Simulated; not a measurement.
**C₆H₁₅FSi: one molecule under many settings**

Aim: run C₆H₁₅FSi under a spread of inputs, and see what each costs and gives.

Computed with an electronic-structure code, Gaussian basis. Level: the settings change from run to run.

**1. The relaxed structure**

An earlier PBE0-D4 in a triple-zeta def2 set relaxation fixed the geometry.

23 atoms, charge 0, spin multiplicity 1.

Atoms are counted from 1 here; the program's logs count them from 0.

Bond lengths: C1–C2 1.527 Å, C1–H9 1.093 Å, C1–H10 1.093 Å, C1–H11 1.093 Å, C2–Si3 1.869 Å, C2–H12 1.096 Å, C2–H13 1.097 Å, Si3–F4 1.616 Å, Si3–C5 1.869 Å, Si3–C7 1.869 Å, C5–C6 1.527 Å, C5–H14 1.096 Å, C5–H15 1.097 Å, C6–H16 1.093 Å, C6–H17 1.093 Å, C6–H18 1.093 Å, C7–C8 1.527 Å, C7–H19 1.096 Å and more. Angles: C2–C1–H9 111.3°, C2–C1–H10 111.5°, C2–C1–H11 111.7°, H9–C1–H10 107.3°, H9–C1–H11 107.5°, H10–C1–H11 107.3°, C1–C2–Si3 114.5°, C1–C2–H12 110.2°, C1–C2–H13 110.4°, Si3–C2–H12 107.6°, Si3–C2–H13 108.2°, H12–C2–H13 105.6°, C2–Si3–F4 107.4°, C2–Si3–C5 111.0°, C2–Si3–C7 112.1°, F4–Si3–C5 107.4°, F4–Si3–C7 106.6°, C5–Si3–C7 112.1° and more.

**2. B97M-V/STO-3G**

Set apart from the defaults: the search for lower states set to light.

in.yaml

```yaml
crystal:
  periodic: [false, false, false]
  atoms:
    - {symbol: C, position_ang: [1.023862, -1.118397, -2.501794]}
    - {symbol: C, position_ang: [0.110220, -0.040909, -1.922162]}
    - {symbol: Si, position_ang: [-0.488002, -0.384834, -0.185688]}
    - {symbol: F, position_ang: [-1.367068, -1.740338, -0.237586]}
    - {symbol: C, position_ang: [-1.607272, 0.982923, 0.420896]}
    - {symbol: C, position_ang: [-2.157919, 0.772130, 1.829531]}
    - {symbol: C, position_ang: [0.926021, -0.710212, 0.992315]}
    - {symbol: C, position_ang: [1.872020, 0.477403, 1.158921]}
    - {symbol: H, position_ang: [0.530855, -2.093495, -2.511304]}
    - {symbol: H, position_ang: [1.940959, -1.223615, -1.916085]}
    - {symbol: H, position_ang: [1.318826, -0.888747, -3.528780]}
    - {symbol: H, position_ang: [-0.773679, 0.089080, -2.557546]}
    - {symbol: H, position_ang: [0.618129, 0.931200, -1.922464]}
    - {symbol: H, position_ang: [-2.429875, 1.081268, -0.297187]}
    - {symbol: H, position_ang: [-1.053389, 1.927987, 0.364757]}
    - {symbol: H, position_ang: [-2.832354, 1.579786, 2.124934]}
    - {symbol: H, position_ang: [-2.715338, -0.164984, 1.901389]}
    - {symbol: H, position_ang: [-1.355799, 0.730863, 2.571291]}
    - {symbol: H, position_ang: [0.505201, -1.001258, 1.961075]}
    - {symbol: H, position_ang: [1.475331, -1.587783, 0.633931]}
    - {symbol: H, position_ang: [1.350102, 1.357084, 1.545744]}
    - {symbol: H, position_ang: [2.685313, 0.252592, 1.853267]}
    - {symbol: H, position_ang: [2.328657, 0.765156, 0.207844]}
basis:
  gaussian: {orbitals: STO-3G}
hamiltonian: {xc: {name: B97M-V}}
scf: {lower_state_search: light}
output: {forces: true}
```

The run is started by

```sh
dft run in.yaml --threads 5 --pin off --events-out ev --progress --plain --max-ram 66560MiB --backend cpu
```

Standard output (excerpt; [...] marks lines left out):

```text
Functional definition: B97M-V
  name "B97M-V"
  cite "Mardirossian & Head-Gordon, J. Chem. Phys. 142, 074111 (2015) doi:10.1063/1.4907719"
  cite "Becke, J. Chem. Phys. 107, 8554 (1997) doi:10.1063/1.475007"
  cite "Vydrov & Van Voorhis, J. Chem. Phys. 133, 244103 (2010) doi:10.1063/1.3521275"
  # Of w^i u^j: cxij and so on, Table III.
[...]
  gx(w, u) = cx00 + cx01*u + cx02*u^2 + (cx10 + cx11*u)*w
  gss(w, u) = css00 + css02*u^2 + css10*w + (css32*w^3 + css42*w^4)*u^2
  gos(w, u) = cos00 + cos01*u + cos03*u^3 + cos10*w + cos32*w^3*u^2
[...]
      + integral(e_c_pw_mod_opposite_spin*gos(b97_w_opposite, b97_u_opposite)) + vv10(b, c)
814 factors; integrals over basis functions are off by at most 3.7e-5 eV
[...]
mean field -16856.29596268 eV, -619.4574510207 hartree, gradient 4.3e-6 eV, S^2 0.000000; 0 other end points of the search recorded, 0 dependent functions left out
[...]
reference -16856.29601122 eV, -619.4574528046 hartree; 37, 37 occupied and 22, 22 virtual orbitals, 814 factors
Total energy: -16856.29601122 eV, -619.4574528046 hartree
Atom 0 at     1.023862    -1.118397    -2.501794 Å, force     0.286804    -0.280646    -0.161269 eV/Å
Atom 1 at     0.110220    -0.040909    -1.922162 Å, force    -0.318537     0.838231     0.107199 eV/Å
Atom 2 at    -0.488002    -0.384834    -0.185688 Å, force     0.001771    -0.267556     0.117527 eV/Å
[...]
Atom 7 at     1.872020     0.477403     1.158921 Å, force     0.358865     0.335437     0.113865 eV/Å
Atom 8 at     0.530855    -2.093495    -2.511304 Å, force    -0.105733    -0.114765     0.000796 eV/Å
Atom 9 at     1.940959    -1.223615    -1.916085 Å, force     0.080250     0.030261     0.100032 eV/Å
Atom 10 at     1.318826    -0.888747    -3.528780 Å, force     0.011489     0.049631    -0.135135 eV/Å
Atom 11 at    -0.773679     0.089080    -2.557546 Å, force     0.090445    -0.079923    -0.132860 eV/Å
Atom 12 at     0.618129     0.931200    -1.922464 Å, force     0.112535    -0.080252    -0.131824 eV/Å
Atom 13 at    -2.429875     1.081268    -0.297187 Å, force    -0.106809     0.037358     0.138694 eV/Å
Atom 14 at    -1.053389     1.927987     0.364757 Å, force    -0.100665     0.044113     0.156896 eV/Å
Atom 15 at    -2.832354     1.579786     2.124934 Å, force    -0.091957     0.111183     0.006156 eV/Å
Atom 16 at    -2.715338    -0.164984     1.901389 Å, force    -0.081090    -0.127129    -0.032517 eV/Å
Atom 17 at    -1.355799     0.730863     2.571291 Å, force     0.124726     0.002529     0.035941 eV/Å
Atom 18 at     0.505201    -1.001258     1.961075 Å, force     0.105456     0.103685     0.087770 eV/Å
Atom 19 at     1.475331    -1.587783     0.633931 Å, force     0.153446     0.074906     0.022758 eV/Å
Atom 20 at     1.350102     1.357084     1.545744 Å, force    -0.114331     0.050777     0.047377 eV/Å
Atom 21 at     2.685313     0.252592     1.853267 Å, force     0.108723    -0.053358     0.103057 eV/Å
Atom 22 at     2.328657     0.765156     0.207844 Å, force     0.015356    -0.027513    -0.129779 eV/Å
Dipole moment:     0.077004     0.148427    -0.008279 e Å
```

It took 6 s on 5 threads of AMD EPYC 7R13, shared host.

Largest force 0.904 eV/Å, dipole 0.80 D.

**3. PBEsol/pcseg-2**

This run has density fitting with cc-pVTZ-jkfit, a grid of angular degree 23, high accuracy.

in.yaml, as its differences from that of step 2:

```diff
@@ -27,5 +27,5 @@
 basis:
-  gaussian: {orbitals: STO-3G}
-hamiltonian: {xc: {name: B97M-V}}
-scf: {lower_state_search: light}
+  gaussian: {orbitals: pcseg-2, fitting: {mean_field: cc-pVTZ-jkfit}, final_grid: {core_spheres: 8, valence_spheres: 7, degree: 23}}
+hamiltonian: {xc: {name: PBEsol}}
+accuracy: high
 output: {forces: true}
```

The run is started by

```sh
dft run in.yaml --threads 5 --pin off --events-out ev --progress --plain --max-ram 66560MiB --backend cuda --devices 0, --max-vram 37GiB
```

Standard output:

```text
Functional definition: PBEsol
  name "PBEsol"
  cite "Perdew et al., Phys. Rev. Lett. 100, 136406 (2008) doi:10.1103/PhysRevLett.100.136406"
  cite "Perdew, Burke & Ernzerhof, Phys. Rev. Lett. 77, 3865 (1996) doi:10.1103/PhysRevLett.77.3865"
  parent pbesol
  exchange = pbesol_x
  correlation = pbesol_c
1124 factors; integrals over basis functions are off by at most 8.1e-1 eV
mean field evaluation 1: about -16966.2613 eV, gradient 1.2e2 eV
mean field evaluation 2: about -16907.0865 eV, gradient 1.9e2 eV
mean field evaluation 4: about -17000.6148 eV, gradient 1.4e1 eV
mean field evaluation 8: about -17000.9719 eV, gradient 3.6e-1 eV
mean field evaluation 16: about -17000.9722 eV, gradient 6.4e-5 eV
mean field -17000.97224330 eV, -624.7742062685 hartree, gradient 3.7e-8 eV, S^2 0.000000; 0 other end points of the search recorded, 0 dependent functions left out
the calculation of the forces begins
reference -17000.97224876 eV, -624.7742064692 hartree; 37, 37 occupied and 417, 417 virtual orbitals, 1124 factors
Total energy: -17000.97224876 eV, -624.7742064692 hartree
Atom 0 at     1.023862    -1.118397    -2.501794 Å, force    -0.162891     0.166715     0.115119 eV/Å
Atom 1 at     0.110220    -0.040909    -1.922162 Å, force     0.101062    -0.218897     0.105722 eV/Å
Atom 2 at    -0.488002    -0.384834    -0.185688 Å, force     0.119999     0.202324    -0.001633 eV/Å
Atom 3 at    -1.367068    -1.740338    -0.237586 Å, force    -0.169291    -0.271157    -0.004702 eV/Å
Atom 4 at    -1.607272     0.982923     0.420896 Å, force     0.045516    -0.185973     0.179430 eV/Å
Atom 5 at    -2.157919     0.772130     1.829531 Å, force     0.099982     0.011235    -0.240152 eV/Å
Atom 6 at     0.926021    -0.710212     0.992315 Å, force    -0.014179     0.233199    -0.113321 eV/Å
Atom 7 at     1.872020     0.477403     1.158921 Å, force    -0.165786    -0.169094    -0.045857 eV/Å
Atom 8 at     0.530855    -2.093495    -2.511304 Å, force    -0.139651    -0.269769    -0.003237 eV/Å
Atom 9 at     1.940959    -1.223615    -1.916085 Å, force     0.267797    -0.036062     0.157248 eV/Å
Atom 10 at     1.318826    -0.888747    -3.528780 Å, force     0.089113     0.052115    -0.290378 eV/Å
Atom 11 at    -0.773679     0.089080    -2.557546 Å, force    -0.253600     0.051928    -0.167902 eV/Å
Atom 12 at     0.618129     0.931200    -1.922464 Å, force     0.135149     0.271607     0.008130 eV/Å
Atom 13 at    -2.429875     1.081268    -0.297187 Å, force    -0.216897     0.031937    -0.214762 eV/Å
Atom 14 at    -1.053389     1.927987     0.364757 Å, force     0.157752     0.256704    -0.022191 eV/Å
Atom 15 at    -2.832354     1.579786     2.124934 Å, force    -0.193249     0.220719     0.094791 eV/Å
Atom 16 at    -2.715338    -0.164984     1.901389 Å, force    -0.154956    -0.258491     0.017194 eV/Å
Atom 17 at    -1.355799     0.730863     2.571291 Å, force     0.218635    -0.009123     0.219956 eV/Å
Atom 18 at     0.505201    -1.001258     1.961075 Å, force    -0.125248    -0.093784     0.271377 eV/Å
Atom 19 at     1.475331    -1.587783     0.633931 Å, force     0.148136    -0.256217    -0.101111 eV/Å
Atom 20 at     1.350102     1.357084     1.545744 Å, force    -0.148479     0.244671     0.108171 eV/Å
Atom 21 at     2.685313     0.252592     1.853267 Å, force     0.235786    -0.053664     0.196291 eV/Å
Atom 22 at     2.328657     0.765156     0.207844 Å, force     0.125299     0.079077    -0.268180 eV/Å
Dipole moment:     0.194454     0.305949     0.008792 e Å
```

Run time: 7.5 s. Hardware: 1 × H100 (card shared with other runs) with 5 threads of AMD EPYC 7R13, shared host.

Largest force 0.320 eV/Å, dipole 1.74 D.

**4. r2SCAN50/pcseg-2**

Options: multiplicity 3, a point charge of 1.00 e beside it, D3(BJ) with three-body dispersion.

in.yaml, as its differences from that of step 3:

```diff
@@ -27,5 +27,5 @@
 basis:
-  gaussian: {orbitals: pcseg-2, fitting: {mean_field: cc-pVTZ-jkfit}, final_grid: {core_spheres: 8, valence_spheres: 7, degree: 23}}
-hamiltonian: {xc: {name: PBEsol}}
-accuracy: high
+  gaussian: {orbitals: pcseg-2, point_charges: [{charge: 1.00, position_ang: [7.207, 0.154, -0.784]}]}
+magnetization: {spin_polarized: true, initial_magnetization: 2}
+hamiltonian: {xc: {name: r2SCAN50}, dispersion: d3bjatm}
 output: {forces: true}
```

Same command.

Standard output (excerpt; [...] marks lines left out):

```text
Functional definition: r2SCAN50
  name "r2SCAN50"
  cite "Bursch, Neugebauer, Ehlert & Grimme, J. Chem. Phys. 156, 134105 (2022) doi:10.1063/5.0086040"
  cite "Furness, Kaplan, Ning, Perdew & Sun, J. Phys. Chem. Lett. 11, 8208 (2020) doi:10.1021/acs.jpclett.0c02405"
  cite "Furness, Kaplan, Ning, Perdew & Sun, J. Phys. Chem. Lett. 11, 9248 (2020) doi:10.1021/acs.jpclett.0c03077"
  parent r2scan
[...]
2368 factors; their error is unknown
[...]
mean field -17053.43420702 eV, -626.7021478752 hartree, gradient 3.8e-6 eV, S^2 2.009561; 6 other end points of the search recorded, 0 dependent functions left out
[...]
reference -17053.43422172 eV, -626.7021484153 hartree; 38, 36 occupied and 416, 418 virtual orbitals, 2368 factors
Total energy: -17053.65642253 eV, -626.7103141444 hartree
Atom 0 at     1.023862    -1.118397    -2.501794 Å, force    -0.142135    -0.186294    -0.074987 eV/Å
[...]
Atom 13 at    -2.429875     1.081268    -0.297187 Å, force     0.269738    -0.414801    -0.008197 eV/Å
Atom 14 at    -1.053389     1.927987     0.364757 Å, force    -0.047281    -0.434323     0.010256 eV/Å
Atom 15 at    -2.832354     1.579786     2.124934 Å, force     0.251657    -0.266677    -0.158726 eV/Å
Atom 16 at    -2.715338    -0.164984     1.901389 Å, force     0.150046     0.330879    -0.057208 eV/Å
Atom 17 at    -1.355799     0.730863     2.571291 Å, force    -0.214303     0.084724    -0.241913 eV/Å
Atom 18 at     0.505201    -1.001258     1.961075 Å, force    -0.966681     0.376828    -0.385405 eV/Å
Atom 19 at     1.475331    -1.587783     0.633931 Å, force    -0.152136    -0.080295    -1.031740 eV/Å
Atom 20 at     1.350102     1.357084     1.545744 Å, force     0.108875    -0.242967     0.130447 eV/Å
Atom 21 at     2.685313     0.252592     1.853267 Å, force     0.231512    -0.720417     0.168829 eV/Å
Atom 22 at     2.328657     0.765156     0.207844 Å, force     0.313800    -0.325654     0.204963 eV/Å
Dipole moment:    -1.644421     0.277913    -0.032362 e Å
```

It took 31 s on 1 × H100 (card shared with other runs) with 5 threads of AMD EPYC 7R13, shared host; peak host memory 1.2 GiB.

Largest force 5.069 eV/Å, dipole 8.01 D, ⟨S²⟩ 2.010.

**5. wB97M-V/cc-pVDZ**

This run has unrestricted orbitals, coordinates scaled by 1.25.

in.yaml

```yaml
crystal:
  periodic: [false, false, false]
  atoms:
    - {symbol: C, position_ang: [1.279827, -1.397996, -3.127242]}
    - {symbol: C, position_ang: [0.137774, -0.051136, -2.402702]}
    - {symbol: Si, position_ang: [-0.610002, -0.481043, -0.232110]}
    - {symbol: F, position_ang: [-1.708835, -2.175422, -0.296983]}
    - {symbol: C, position_ang: [-2.009091, 1.228653, 0.526120]}
    - {symbol: C, position_ang: [-2.697399, 0.965162, 2.286913]}
    - {symbol: C, position_ang: [1.157526, -0.887765, 1.240393]}
    - {symbol: C, position_ang: [2.340025, 0.596753, 1.448652]}
    - {symbol: H, position_ang: [0.663569, -2.616868, -3.139130]}
    - {symbol: H, position_ang: [2.426199, -1.529518, -2.395107]}
    - {symbol: H, position_ang: [1.648532, -1.110934, -4.410975]}
    - {symbol: H, position_ang: [-0.967098, 0.111351, -3.196932]}
    - {symbol: H, position_ang: [0.772661, 1.164000, -2.403079]}
    - {symbol: H, position_ang: [-3.037344, 1.351585, -0.371484]}
    - {symbol: H, position_ang: [-1.316736, 2.409984, 0.455947]}
    - {symbol: H, position_ang: [-3.540442, 1.974733, 2.656168]}
    - {symbol: H, position_ang: [-3.394173, -0.206231, 2.376736]}
    - {symbol: H, position_ang: [-1.694749, 0.913579, 3.214114]}
    - {symbol: H, position_ang: [0.631501, -1.251572, 2.451344]}
    - {symbol: H, position_ang: [1.844163, -1.984729, 0.792414]}
    - {symbol: H, position_ang: [1.687628, 1.696356, 1.932180]}
    - {symbol: H, position_ang: [3.356641, 0.315739, 2.316584]}
    - {symbol: H, position_ang: [2.910821, 0.956445, 0.259805]}
basis:
  gaussian: {orbitals: cc-pVDZ}
magnetization: {spin_polarized: true, initial_magnetization: 0}
hamiltonian: {xc: {name: wB97M-V}}
output: {forces: true}
```

The run is started by

```sh
dft run in.yaml --threads 5 --pin off --events-out ev --progress --plain --max-ram 66560MiB --backend cpu
```

Standard output (excerpt; [...] marks lines left out):

```text
Functional definition: wB97M-V
  name "wB97M-V"
  cite "Mardirossian & Head-Gordon, J. Chem. Phys. 144, 214110 (2016) doi:10.1063/1.4952647"
  cite "Becke, J. Chem. Phys. 107, 8554 (1997) doi:10.1063/1.475007"
  cite "Vydrov & Van Voorhis, J. Chem. Phys. 133, 244103 (2010) doi:10.1063/1.3521275"
  # Of w^i u^j: cxij and so on, Table III.
[...]
  gx(w, u) = 1 - cx + cx01*u + cx10*w
  gss(w, u) = css00 + css04*u^4 + css10*w + css20*w^2 + css43*w^4*u^3
  gos(w, u) = cos00 + cos10*w + (cos20 + cos21*u)*w^2 + (cos60 + cos61*u)*w^6
[...]
      + integral(e_c_pw_mod_opposite_spin*gos(b97_w_opposite, b97_u_opposite)) + vv10(b, c)
1778 factors; integrals over basis functions are off by at most 1.2e-3 eV
619 factors; integrals over basis functions are off by at most 1.1e-5 eV
[...]
Atom 13 at    -3.037344     1.351585    -0.371484 Å, force     3.275102    -0.492399     3.001281 eV/Å
Atom 14 at    -1.316736     2.409984     0.455947 Å, force    -2.155717    -3.861329     0.348112 eV/Å
Atom 15 at    -3.540442     1.974733     2.656168 Å, force     2.827446    -3.245129    -1.413851 eV/Å
Atom 16 at    -3.394173    -0.206231     2.376736 Å, force     2.367542     3.869899    -0.494757 eV/Å
Atom 17 at    -1.694749     0.913579     3.214114 Å, force    -3.187735     0.197436    -3.213575 eV/Å
Atom 18 at     0.631501    -1.251572     2.451344 Å, force     1.706269     1.332662    -3.911836 eV/Å
Atom 19 at     1.844163    -1.984729     0.792414 Å, force    -2.156491     3.668119     1.372787 eV/Å
Atom 20 at     1.687628     1.696356     1.932180 Å, force     1.998825    -3.732996    -1.595844 eV/Å
Atom 21 at     3.356641     0.315739     2.316584 Å, force    -3.447968     0.741284    -2.849964 eV/Å
Atom 22 at     2.910821     0.956445     0.259805 Å, force    -1.981732    -1.325178     3.846190 eV/Å
Dipole moment:     0.342614     0.499411     0.032806 e Å
```

Run time: 23 s. Hardware: 5 threads of AMD EPYC 7R13, shared host; peak memory 1.4 GiB.

Largest force 4.812 eV/Å, dipole 2.91 D, ⟨S²⟩ 0.000.

**6. HSE06/def2-mTZVP**

in.yaml

```yaml
crystal:
  periodic: [false, false, false]
  atoms:
    - {symbol: C, position_ang: [1.023862, -1.118397, -2.501794]}
    - {symbol: C, position_ang: [0.110220, -0.040909, -1.922162]}
    - {symbol: Si, position_ang: [-0.488002, -0.384834, -0.185688]}
    - {symbol: F, position_ang: [-1.367068, -1.740338, -0.237586]}
    - {symbol: C, position_ang: [-1.607272, 0.982923, 0.420896]}
    - {symbol: C, position_ang: [-2.157919, 0.772130, 1.829531]}
    - {symbol: C, position_ang: [0.926021, -0.710212, 0.992315]}
    - {symbol: C, position_ang: [1.872020, 0.477403, 1.158921]}
    - {symbol: H, position_ang: [0.530855, -2.093495, -2.511304]}
    - {symbol: H, position_ang: [1.940959, -1.223615, -1.916085]}
    - {symbol: H, position_ang: [1.318826, -0.888747, -3.528780]}
    - {symbol: H, position_ang: [-0.773679, 0.089080, -2.557546]}
    - {symbol: H, position_ang: [0.618129, 0.931200, -1.922464]}
    - {symbol: H, position_ang: [-2.429875, 1.081268, -0.297187]}
    - {symbol: H, position_ang: [-1.053389, 1.927987, 0.364757]}
    - {symbol: H, position_ang: [-2.832354, 1.579786, 2.124934]}
    - {symbol: H, position_ang: [-2.715338, -0.164984, 1.901389]}
    - {symbol: H, position_ang: [-1.355799, 0.730863, 2.571291]}
    - {symbol: H, position_ang: [0.505201, -1.001258, 1.961075]}
    - {symbol: H, position_ang: [1.475331, -1.587783, 0.633931]}
    - {symbol: H, position_ang: [1.350102, 1.357084, 1.545744]}
    - {symbol: H, position_ang: [2.685313, 0.252592, 1.853267]}
    - {symbol: H, position_ang: [2.328657, 0.765156, 0.207844]}
basis:
  gaussian: {orbitals: def2-mTZVP}
hamiltonian: {xc: {name: HSE06}}
output: {forces: true}
```

Launched as before.

Standard output:

```text
Functional definition: HSE06
  name "HSE06"
  cite "Heyd, Scuseria & Ernzerhof, J. Chem. Phys. 118, 8207 (2003) doi:10.1063/1.1564060"
  cite "Krukau, Vydrov, Izmaylov & Scuseria, J. Chem. Phys. 125, 224106 (2006) doi:10.1063/1.2404663"
  cite "Heyd & Scuseria, J. Chem. Phys. 120, 7274 (2004) doi:10.1063/1.1668634"
  cite "Ernzerhof & Perdew, J. Chem. Phys. 109, 3313 (1998) doi:10.1063/1.476928"
  cite "Perdew, Burke & Ernzerhof, Phys. Rev. Lett. 77, 3865 (1996) doi:10.1103/PhysRevLett.77.3865"
  parent pbe
  parameter a = 0.25
  parameter omega = 0.11/bohr
  # The whole range is PBE's own exchange, as in plane waves. The composition of these papers is wPBEh.
  exchange = pbe_x - a*pbe_x_sr(omega) + a*exact_x_sr(omega)
  correlation = pbe_c
1929 factors; integrals over basis functions are off by at most 1.1e-3 eV
190 factors; integrals over basis functions are off by at most 2.4e-7 eV
mean field evaluation 1: about -17030.4061 eV, gradient 9.9e1 eV
mean field evaluation 2: about -17017.8925 eV, gradient 1.2e2 eV
mean field evaluation 4: about -17052.1936 eV, gradient 2.6e0 eV
mean field evaluation 8: about -17052.4716 eV, gradient 1.8e-1 eV
mean field evaluation 16: about -17052.4716 eV, gradient 8.6e-5 eV
mean field -17052.47163539 eV, -626.6667740201 hartree, gradient 1.5e-5 eV, S^2 0.000000; 0 other end points of the search recorded, 0 dependent functions left out
the calculation of the forces begins
reference -17052.47169482 eV, -626.6667762041 hartree; 37, 37 occupied and 163, 163 virtual orbitals, 1929 factors
Total energy: -17052.47169482 eV, -626.6667762041 hartree
Atom 0 at     1.023862    -1.118397    -2.501794 Å, force    -0.023285     0.023695     0.007400 eV/Å
Atom 1 at     0.110220    -0.040909    -1.922162 Å, force     0.017532     0.004629    -0.071141 eV/Å
Atom 2 at    -0.488002    -0.384834    -0.185688 Å, force     0.154979     0.199502     0.025700 eV/Å
Atom 3 at    -1.367068    -1.740338    -0.237586 Å, force    -0.208446    -0.314385    -0.015232 eV/Å
Atom 4 at    -1.607272     0.982923     0.420896 Å, force    -0.052642     0.047534     0.024290 eV/Å
Atom 5 at    -2.157919     0.772130     1.829531 Å, force     0.007825     0.005126    -0.032936 eV/Å
Atom 6 at     0.926021    -0.710212     0.992315 Å, force     0.055059    -0.013084     0.046152 eV/Å
Atom 7 at     1.872020     0.477403     1.158921 Å, force    -0.017059    -0.029332     0.000732 eV/Å
Atom 8 at     0.530855    -2.093495    -2.511304 Å, force     0.005211    -0.006629    -0.015551 eV/Å
Atom 9 at     1.940959    -1.223615    -1.916085 Å, force     0.011996    -0.004525    -0.011076 eV/Å
Atom 10 at     1.318826    -0.888747    -3.528780 Å, force     0.003722    -0.003131    -0.008066 eV/Å
Atom 11 at    -0.773679     0.089080    -2.557546 Å, force     0.016836     0.005553    -0.045317 eV/Å
Atom 12 at     0.618129     0.931200    -1.922464 Å, force     0.013152     0.004417    -0.047133 eV/Å
Atom 13 at    -2.429875     1.081268    -0.297187 Å, force    -0.028763     0.032933     0.019520 eV/Å
Atom 14 at    -1.053389     1.927987     0.364757 Å, force    -0.034294     0.030949     0.016441 eV/Å
Atom 15 at    -2.832354     1.579786     2.124934 Å, force    -0.006635     0.002906     0.006198 eV/Å
Atom 16 at    -2.715338    -0.164984     1.901389 Å, force    -0.012847     0.006237     0.010074 eV/Å
Atom 17 at    -1.355799     0.730863     2.571291 Å, force    -0.007979     0.006642     0.012859 eV/Å
Atom 18 at     0.505201    -1.001258     1.961075 Å, force     0.035747    -0.011572     0.024694 eV/Å
Atom 19 at     1.475331    -1.587783     0.633931 Å, force     0.030331    -0.007958     0.031999 eV/Å
Atom 20 at     1.350102     1.357084     1.545744 Å, force     0.012531     0.010718     0.012840 eV/Å
Atom 21 at     2.685313     0.252592     1.853267 Å, force     0.007675     0.003302     0.004221 eV/Å
Atom 22 at     2.328657     0.765156     0.207844 Å, force     0.019352     0.006474     0.003333 eV/Å
Dipole moment:     0.203009     0.321462     0.008297 e Å
```

It took 8 s on 5 threads of AMD EPYC 7R13, shared host.

Largest force 0.378 eV/Å, dipole 1.83 D.

[end of part 1 of 2]
